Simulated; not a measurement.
# H₂Se (singlet): one geometry, many settings at distance Se1–H3 = 1.146 Å

Aim: run H₂Se (singlet) at one geometry under a spread of methods and options, and see what each costs and gives.

Method: the settings change from run to run; program: unnamed code, Gaussian basis.

17 further runs of the same task are left out: 16 that didn't finish, 1 set aside as unsound or not needed. Runs told in other sessions of the task aren't counted.

## 1. What is computed

The geometry derives from a PBE0/def2-TZVP stationary point (not a proven minimum). One bond is set to the value named and the two fragments are kept rigid. No spin-orbit coupling is included. The filled d shell of Se may be among the frozen orbitals whatever the setting's name suggests.

3 atoms, charge 0, spin multiplicity 1.

Atoms are counted from 1 here; the program's logs count them from 0.

Bond lengths: Se1–H2 1.467 Å, Se1–H3 1.146 Å. Angles: H2–Se1–H3 91.2°.

## 2. MP2 on UHF/def2-mTZVP

Contents of in.yaml:

```yaml
crystal:
  periodic: [false, false, false]
  atoms:
    - {symbol: Se, position_ang: [0.000000, -0.022760, 0.002853]}
    - {symbol: H, position_ang: [0.000000, 1.003738, -1.044937]}
    - {symbol: H, position_ang: [0.000000, 0.779220, 0.821476]}
basis:
  gaussian: {orbitals: def2-mTZVP}
magnetization: {spin_polarized: true, initial_magnetization: 0}
correlation: {method: mp2, electrons: outside_noble_gas}
scf: {lower_state_search: full}
output: {forces: true}
```

The run is started by

```console
dft run in.yaml --threads 1 --pin off --events-out ev --progress --plain --max-ram 2393MiB
```

Output:

```text
Functional definition: HF
  name "HF"
  cite "Fock, Z. Phys. 61, 126 (1930) doi:10.1007/BF01340294"
  parent pbe
  exchange = exact_x
  correlation = 0
400 factors; integrals over basis functions are off by at most 1.2e-3 eV
mean field evaluation 1: about -65331.7319 eV, gradient 7.4e0 eV
mean field evaluation 2: about -65331.7541 eV, gradient 7.5e0 eV
mean field evaluation 4: about -65332.3010 eV, gradient 1.0e0 eV
mean field evaluation 8: about -65332.3084 eV, gradient 7.2e-4 eV
mean field -65332.30836811 eV, -2400.9180486989 hartree, gradient 3.9e-6 eV, S^2 0.000000; 0 other end points of the search recorded, 0 dependent functions left out
14 core orbitals not correlated: weight in the atoms' cores, before any rotation towards them, 1.000 or more for the frozen orbitals, at most 0.000 for the correlated occupied ones
reference -65332.30836811 eV, -2400.9180486989 hartree; 4, 4 occupied and 24, 24 virtual orbitals, 400 factors
second order -3.27161960 eV of doubles, -0.00000000 eV of singles
the calculation of the forces begins
Total energy: -65335.57998771 eV, -2401.0382785018 hartree
Atom 0 at     0.000000    -0.022760     0.002853 Å, force    -0.000000   -11.366300   -11.735195 eV/Å
Atom 1 at     0.000000     1.003738    -1.044937 Å, force     0.000000    -0.036574    -0.171108 eV/Å
Atom 2 at     0.000000     0.779220     0.821476 Å, force     0.000000    11.402874    11.906303 eV/Å
Dipole moment:    -0.000000     0.242195     0.025060 e Å
```

Wall time 0.54 s (1 thread of Arm Neoverse V1, shared host).

From the report: ⟨S²⟩ of the determinant 0.000 (pure singlet: 0.00).

## 3. MP2 on UHF/aug-cc-pVDZ

in.yaml: that of step 2 with these lines changed.

```diff
@@ -7,6 +7,6 @@
 basis:
-  gaussian: {orbitals: def2-mTZVP}
+  gaussian: {orbitals: aug-cc-pVDZ}
 magnetization: {spin_polarized: true, initial_magnetization: 0}
 correlation: {method: mp2, electrons: outside_noble_gas}
-scf: {lower_state_search: full}
+scf: {lower_state_search: off}
 output: {forces: true}
```

Same command.

Output, shortened:

```text
Functional definition: HF
  name "HF"
  cite "Fock, Z. Phys. 61, 126 (1930) doi:10.1007/BF01340294"
  parent pbe
[...]
576 factors; integrals over basis functions are off by at most 1.1e-3 eV
[...]
mean field -65331.80988652 eV, -2400.8997298384 hartree, gradient 1.0e-6 eV, S^2 0.000000; 0 other end points of the search recorded, 0 dependent functions left out
14 core orbitals not correlated: weight in the atoms' cores, before any rotation towards them, 1.000 or more for the frozen orbitals, at most 0.000 for the correlated occupied ones
reference -65331.80988652 eV, -2400.8997298384 hartree; 4, 4 occupied and 36, 36 virtual orbitals, 576 factors
second order -3.64960943 eV of doubles, -0.00000000 eV of singles
[...]
Total energy: -65335.45949595 eV, -2401.0338505113 hartree
Atom 0 at     0.000000    -0.022760     0.002853 Å, force    -0.000000   -11.640110   -12.128186 eV/Å
Atom 1 at     0.000000     1.003738    -1.044937 Å, force    -0.000000    -0.095463    -0.086964 eV/Å
Atom 2 at     0.000000     0.779220     0.821476 Å, force     0.000000    11.735573    12.215150 eV/Å
Dipole moment:     0.000000     0.175019     0.020406 e Å
Checks for a lower state left out: starts, cluster_reference, orbital_swaps, neighbouring_geometries, increment
```

It took 1.2 s on 1 thread of Arm Neoverse V1, shared host.

From the report: ⟨S²⟩ of the determinant 0.000 (pure singlet: 0.00).

## 4. CCSD on RHF/6-31G*

Contents of in.yaml:

```yaml
crystal:
  periodic: [false, false, false]
  atoms:
    - {symbol: Se, position_ang: [0.000000, -0.022760, 0.002853]}
    - {symbol: H, position_ang: [0.000000, 1.003738, -1.044937]}
    - {symbol: H, position_ang: [0.000000, 0.779220, 0.821476]}
basis:
  gaussian: {orbitals: "6-31G*"}
magnetization: {spin_polarized: false}
correlation: {method: ccsd, electrons: all}
```

The command is unchanged.

Output, shortened:

```text
Functional definition: HF
  name "HF"
  cite "Fock, Z. Phys. 61, 126 (1930) doi:10.1007/BF01340294"
  parent pbe
[...]
395 factors; integrals over basis functions are off by at most 6.1e-4 eV
[...]
mean field -65324.14666014 eV, -2400.6181114631 hartree, gradient 2.6e-6 eV, S^2 0.000000; 0 other end points of the search recorded, 0 dependent functions left out
reference -65324.14666014 eV, -2400.6181114631 hartree; 18, 18 occupied and 21, 21 virtual orbitals, 395 factors
second order -8.72774501 eV of doubles, -0.00000000 eV of singles
cycle   1  -8.43338018 eV  change    2.9e-1 eV  update   5.2e-2
[...]
cycle   7  -8.68423906 eV  change    9.4e-6 eV  update   2.7e-5
Total energy: -65332.83089920 eV, -2400.9372513623 hartree
```

Run time: 0.6 s. Hardware: 1 thread of Arm Neoverse V1, shared host.

From the report: correlation -8.6842 eV; T1 0.005; largest double amplitude 0.06.

## 5. BCCD(T) on UHF/6-31G

in.yaml: that of step 4 with these lines changed.

```diff
@@ -7,4 +7,5 @@
 basis:
-  gaussian: {orbitals: "6-31G*"}
-magnetization: {spin_polarized: false}
-correlation: {method: ccsd, electrons: all}
+  gaussian: {orbitals: 6-31G}
+magnetization: {spin_polarized: true, initial_magnetization: 0}
+correlation: {method: bccd_t, electrons: all}
+scf: {lower_state_search: off}
```

Same command.

Output, shortened:

```text
Functional definition: HF
  name "HF"
  cite "Fock, Z. Phys. 61, 126 (1930) doi:10.1007/BF01340294"
  parent pbe
[...]
314 factors; integrals over basis functions are off by at most 6.2e-4 eV
[...]
mean field -65322.28343510 eV, -2400.5496392059 hartree, gradient 3.3e-6 eV, S^2 0.000000; 0 other end points of the search recorded, 0 dependent functions left out
reference -65322.28343510 eV, -2400.5496392059 hartree; 18, 18 occupied and 15, 15 virtual orbitals, 314 factors
second order -6.70967210 eV of doubles, -0.00000000 eV of singles
cycle   1  -6.42556131 eV  change    2.8e-1 eV  update   4.6e-2
[...]
cycle   7  -6.63301257 eV  change    3.8e-5 eV  update   1.9e-5
perturbative correction -0.07624560 eV, -0.0028019742 hartree
Total energy: -65328.99269327 eV, -2400.7961998958 hartree
Checks for a lower state left out: stability, starts, cluster_reference, orbital_swaps, neighbouring_geometries, increment
```

Run time: 1.6 s. Hardware: 1 thread of Arm Neoverse V1, shared host.

From the report: ⟨S²⟩ of the determinant 0.000 (pure singlet: 0.00); correlation -6.7093 eV; largest double amplitude 0.06.

## 6. MRCISD+Q(6,4)/6-31G

in.yaml: that of step 5 with these lines changed.

```diff
@@ -8,4 +8,2 @@
   gaussian: {orbitals: 6-31G}
-magnetization: {spin_polarized: true, initial_magnetization: 0}
-correlation: {method: bccd_t, electrons: all}
-scf: {lower_state_search: off}
+correlation: {method: fic_mrcisd_q, electrons: outside_noble_gas, active_space: {window: {electrons: 6, orbitals: 4}}}
```

The command is unchanged.

Output, shortened:

```text
Functional definition: HF
  name "HF"
  cite "Fock, Z. Phys. 61, 126 (1930) doi:10.1007/BF01340294"
  parent pbe
[...]
314 factors; integrals over basis functions are off by at most 6.2e-4 eV
[...]
mean field -65322.28343510 eV, -2400.5496392059 hartree, gradient 4.5e-6 eV, S^2 0.000000; 0 other end points of the search recorded, 0 dependent functions left out
reference -65322.28343510 eV, -2400.5496392059 hartree; 18, 18 occupied and 15, 15 virtual orbitals, 314 factors
state -65322.81425468 eV, -2400.5691464656 hartree
contracted CI cycle   1: correlation 0.00000000 eV, 0.0000000000 hartree, residual 9.61e0 eV
contracted CI cycle   2: correlation -1.22272474 eV, -0.0449343054 hartree, residual 1.94e0 eV
contracted CI cycle   3: correlation -1.28054163 eV, -0.0470590369 hartree, residual 5.55e-1 eV
contracted CI cycle   4: correlation -1.28528374 eV, -0.0472333062 hartree, residual 1.81e-1 eV
contracted CI cycle   5: correlation -1.28573889 eV, -0.0472500325 hartree, residual 6.03e-2 eV
contracted CI cycle   6: correlation -1.28579684 eV, -0.0472521623 hartree, residual 2.00e-2 eV
contracted CI cycle   7: correlation -1.28580275 eV, -0.0472523796 hartree, residual 6.62e-3 eV
contracted CI cycle   8: correlation -1.28580346 eV, -0.0472524058 hartree, residual 2.17e-3 eV
contracted CI cycle   9: correlation -1.28580354 eV, -0.0472524085 hartree, residual 6.66e-4 eV
state -65322.81425468 eV, -2400.5691464656 hartree; corrected -65324.13225191 eV, -2400.6175819704 hartree
Total energy: -65324.13225191 eV, -2400.6175819704 hartree
```

Run time: 0.75 s. Hardware: 1 thread of Arm Neoverse V1, shared host.

From the report: 10 determinants; active occupations 2.00, 2.00, 1.97, 0.03.

## 7. BCCD(T)/pcseg-2

Contents of in.yaml:

```yaml
crystal:
  periodic: [false, false, false]
  atoms:
    - {symbol: Se, position_ang: [0.000000, -0.022760, 0.002853]}
    - {symbol: H, position_ang: [0.000000, 1.003738, -1.044937]}
    - {symbol: H, position_ang: [0.000000, 0.779220, 0.821476]}
basis:
  gaussian: {orbitals: pcseg-2}
magnetization: {spin_polarized: false}
hamiltonian: {xc: {name: PBE0}}
correlation: {method: bccd_t, electrons: outside_noble_gas, diis_vectors: 1}
scf: {lower_state_search: light}
```

Same command.

Output, shortened:

```text
Functional definition: PBE0
  name "PBE0"
  cite "Adamo & Barone, J. Chem. Phys. 110, 6158 (1999) doi:10.1063/1.478522"
  cite "Perdew, Burke & Ernzerhof, Phys. Rev. Lett. 77, 3865 (1996) doi:10.1103/PhysRevLett.77.3865"
  parent pbe
[...]
444 factors; integrals over basis functions are off by at most 1.1e-3 eV
[...]
mean field -65373.46443531 eV, -2402.4305062719 hartree, gradient 4.4e-6 eV, S^2 0.000000; 0 other end points of the search recorded, 0 dependent functions left out
14 core orbitals not correlated: weight in the atoms' cores, before any rotation towards them, 0.999 or more for the frozen orbitals, at most 0.000 for the correlated occupied ones
reference -65332.90228519 eV, -2400.9398747489 hartree; 4, 4 occupied and 53, 53 virtual orbitals, 444 factors
second order -4.61720551 eV of doubles, -0.08208911 eV of singles
cycle   1  -5.08987774 eV  change   -3.9e-1 eV  update   4.2e-2
[...]
cycle   9  -5.22567766 eV  change   -6.8e-7 eV  update   5.2e-6
perturbative correction -0.16761383 eV, -0.0061596945 hartree
Total energy: -65338.29557667 eV, -2401.1380745553 hartree
```

It took 1.8 s on 1 thread of Arm Neoverse V1, shared host.

From the report: correlation -5.3933 eV; largest double amplitude 0.04.

## 8. CCSDT/6-31G

Contents of in.yaml:

```yaml
crystal:
  periodic: [false, false, false]
  atoms:
    - {symbol: Se, position_ang: [0.000000, -0.022760, 0.002853]}
    - {symbol: H, position_ang: [0.000000, 1.003738, -1.044937]}
    - {symbol: H, position_ang: [0.000000, 0.779220, 0.821476]}
basis:
  gaussian: {orbitals: 6-31G}
magnetization: {spin_polarized: false}
hamiltonian: {xc: {name: PBE}}
correlation: {method: ccsdt, electrons: valence}
```

The command is unchanged.

Output, shortened:

```text
Functional definition: PBE
  name "PBE"
  cite "Perdew, Burke & Ernzerhof, Phys. Rev. Lett. 77, 3865 (1996) doi:10.1103/PhysRevLett.77.3865"
  parent pbe
[...]
526 factors; integrals over basis functions are off by at most 4.5e-8 eV
[...]
mean field -65359.53955484 eV, -2401.9187763532 hartree, gradient 6.6e-6 eV, S^2 0.000000; 0 other end points of the search recorded, 0 dependent functions left out
9 core orbitals not correlated: weight in the atoms' cores, before any rotation towards them, 1.000 or more for the frozen orbitals, at most 0.000 for the correlated occupied ones
reference -65322.04361631 eV, -2400.5408260280 hartree; 9, 9 occupied and 15, 15 virtual orbitals, 526 factors
second order -5.36421297 eV of doubles, -0.12041701 eV of singles
cycle   1  -5.38056187 eV  change    1.0e-1 eV  update   4.3e-2
[...]
cycle  10  -5.58198580 eV  change    5.8e-7 eV  update   8.0e-7
Total energy: -65327.62560212 eV, -2400.7459602227 hartree
```

It took 1.9 s on 1 thread of Arm Neoverse V1, shared host.

From the report: correlation -5.5820 eV; T1 0.009; largest double amplitude 0.07. The orbitals are Kohn-Sham ones, so correlation energy and T1 don't compare with those on Hartree-Fock orbitals.

## 9. CCSD/6-31G

in.yaml: that of step 8 with these lines changed.

```diff
@@ -7,5 +7,5 @@
 basis:
-  gaussian: {orbitals: 6-31G}
+  gaussian: {orbitals: 6-31G, fitting: {mean_field: def2-universal-jkfit}, point_charges: [{charge: -0.50, position_ang: [4.020, 0.862, 0.730]}]}
 magnetization: {spin_polarized: false}
 hamiltonian: {xc: {name: PBE}}
-correlation: {method: ccsdt, electrons: valence}
+correlation: {method: ccsd, electrons: outside_noble_gas, diis_vectors: 4}
```

The command is unchanged.

Output, shortened:

```text
Functional definition: PBE
  name "PBE"
  cite "Perdew, Burke & Ernzerhof, Phys. Rev. Lett. 77, 3865 (1996) doi:10.1103/PhysRevLett.77.3865"
  parent pbe
[...]
302 factors; integrals over basis functions are off by at most 6.5e-2 eV
[...]
mean field -65359.52136134 eV, -2401.9181077543 hartree, gradient 8.8e-6 eV, S^2 0.000000; 0 other end points of the search recorded, 0 dependent functions left out
14 core orbitals not correlated: weight in the atoms' cores, before any rotation towards them, 0.998 or more for the frozen orbitals, at most 0.001 for the correlated occupied ones
reference -65322.02241442 eV, -2400.5400468727 hartree; 4, 4 occupied and 15, 15 virtual orbitals, 302 factors
second order -1.46852288 eV of doubles, -0.09562846 eV of singles
cycle   1  -1.83515041 eV  change   -2.8e-1 eV  update   3.8e-2
[...]
cycle   7  -1.94161924 eV  change    2.4e-6 eV  update   8.0e-6
Total energy: -65323.96403366 eV, -2400.6114000639 hartree
```

Run time: 0.51 s. Hardware: 1 thread of Arm Neoverse V1, shared host.

From the report: correlation -1.9416 eV; T1 0.014; largest double amplitude 0.06. The orbitals are Kohn-Sham ones, so correlation energy and T1 don't compare with those on Hartree-Fock orbitals.

## 10. CISDT/6-31G

Contents of in.yaml:

```yaml
crystal:
  periodic: [false, false, false]
  atoms:
    - {symbol: Se, position_ang: [0.000000, -0.022760, 0.002853]}
    - {symbol: H, position_ang: [0.000000, 1.003738, -1.044937]}
    - {symbol: H, position_ang: [0.000000, 0.779220, 0.821476]}
basis:
  gaussian: {orbitals: 6-31G}
correlation: {active_space: {ras: {orbitals: [4, 0, 15], electrons: 8, max_holes: 3, max_particles: 3}, fixed_orbitals: true}}
```

Same command.

Output:

```text
Functional definition: HF
  name "HF"
  cite "Fock, Z. Phys. 61, 126 (1930) doi:10.1007/BF01340294"
  parent pbe
  exchange = exact_x
  correlation = 0
314 factors; integrals over basis functions are off by at most 6.2e-4 eV
mean field evaluation 1: about -65321.6572 eV, gradient 1.2e1 eV
mean field evaluation 2: about -65321.6859 eV, gradient 1.2e1 eV
mean field evaluation 4: about -65322.2824 eV, gradient 9.4e-1 eV
mean field evaluation 8: about -65322.2834 eV, gradient 9.4e-4 eV
mean field -65322.28343510 eV, -2400.5496392059 hartree, gradient 4.5e-6 eV, S^2 0.000000; 0 other end points of the search recorded, 0 dependent functions left out
reference -65322.28343510 eV, -2400.5496392059 hartree; 18, 18 occupied and 15, 15 virtual orbitals, 314 factors
state -65324.09155250 eV, -2400.6160862949 hartree
Total energy: -65324.09155250 eV, -2400.6160862949 hartree
```

It took 0.6 s on 1 thread of Arm Neoverse V1, shared host.

From the report: 42,177 determinants.

## 11. The runs in one table

Where basis and cores are those of an earlier FCI/6-31G run (-65324.1384 eV), and the records show the same count of frozen orbitals and kind of state, the miss against it is given; a blank cell means that this couldn't be shown.

```csv
level,correlated,functions,energy (eV),from FCI (meV),time
MP2 on UHF/def2-mTZVP,outside noble gas,42,-65335.5800,,0.54 s
MP2 on UHF/aug-cc-pVDZ,outside noble gas,54,-65335.4595,,1.2 s
CCSD on RHF/6-31G*,all,39,-65332.8309,,0.6 s
BCCD(T) on UHF/6-31G,all,33,-65328.9927,,1.6 s
"MRCISD+Q(6,4)/6-31G",outside noble gas,33,-65324.1323,6.1,0.75 s
BCCD(T)/pcseg-2 (on PBE0 orbitals),outside noble gas,71,-65338.2956,,1.8 s
CCSDT/6-31G (on PBE orbitals),valence,33,-65327.6256,,1.9 s
"CCSD/6-31G (beside a point charge, on PBE orbitals)",outside noble gas,33,-65323.9640,,0.51 s
CISDT/6-31G,outside noble gas,33,-65324.0916,46.8,0.6 s
```

## 12. What came out

```
quantity                                                        value
    runs                                                            9
quickest  CCSD/6-31G (beside a point charge, on PBE orbitals), 0.51 s
 slowest                         CCSDT/6-31G (on PBE orbitals), 1.9 s
```

**Reading.** Total energies in different bases, with other cores or another treatment of relativity can't be set against each other. «valence» and «outside noble gas» are the program's key words; the logs give how many orbitals each freezes, and for Ga to Kr the 3d shell needn't follow the word's plain sense. CCSDT/6-31G (on PBE orbitals) took 4 times as long as CCSD/6-31G (beside a point charge, on PBE orbitals); the jobs differ in more than the method. Among the correlated runs with a miss given, it spans +6 to +47 meV.
